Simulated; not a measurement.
Runs of the program on In3Cu. Symmetry: Pm-3m, No. 221, cubic system. The conventional cell has a = 4.483 Å, b = 4.483 Å, c = 4.483 Å, α = 90.00°, β = 90.00°, γ = 90.00°. In (site symmetry 4/mmm) is surrounded by 8 In at 3.17 Å and 4 Cu at 3.17 Å. Cu (site symmetry m-3m) has 12 In at 3.17 Å as nearest neighbours. The cell comes from a database or a generator and needn't be the stable form of this composition.

```tsv
task	level	spin	cutoff (eV)	points for each segment of the path	atoms under strain	gap on the mesh (eV)	pressure (GPa)	V0 of scaled cells (Å³/atom)	B0 (GPa)
equation of state	PBE	off	420	-	-	-	-	(a)	46
band structure	PBEsol	SOC, no magnetisation	420	14	-	none	-3.0	-	-
equation of state	r2SCAN	off	500	-	-	-	-	21.73	51
elastic constants	PBEsol	off	420	-	relaxed	none	(b)	-	-
phonons	PBEsol	off	420	-	-	none	-	-	-
```

Alike in all rows: potentials or basis built-in PAW; cell as given; k mesh 6 × 6 × 6; smearing fermi-dirac 0.05 eV.

**Question.** Estimate the missing entries.

**Answer.** (a) 22.81; (b) -2.9.

Caveats: the PAW data sets come from PBE, with cores solved anew for the run's functional, which leaves a small shift of forces and pressure (some runs); the PAW data sets were made with another functional, which shifts forces and pressure a little (some runs); elastic constants of metals need much finer meshes, so these are rough (some runs); some modes are imaginary (some runs).

A k mesh can miss the band edges, and rows without SOC leave out spin-orbit coupling on In.

A gap of «none» marks a metal or a gap under the smearing width.

Wall times: PBE equation of state (4 atoms), 29 s; PBEsol elastic-constant run (4 atoms), 37 s; PBEsol phonon run, 69 s; r2SCAN equation of state (4 atoms), 77 s; PBEsol band structure with spin-orbit coupling (4 atoms), 1.8 min. They ran on 2 threads of Intel Xeon at 2.5 GHz (Skylake/Cascade Lake). The times give a sense of scale, and aren't a controlled comparison. The hosts were shared, and the program was a development build.
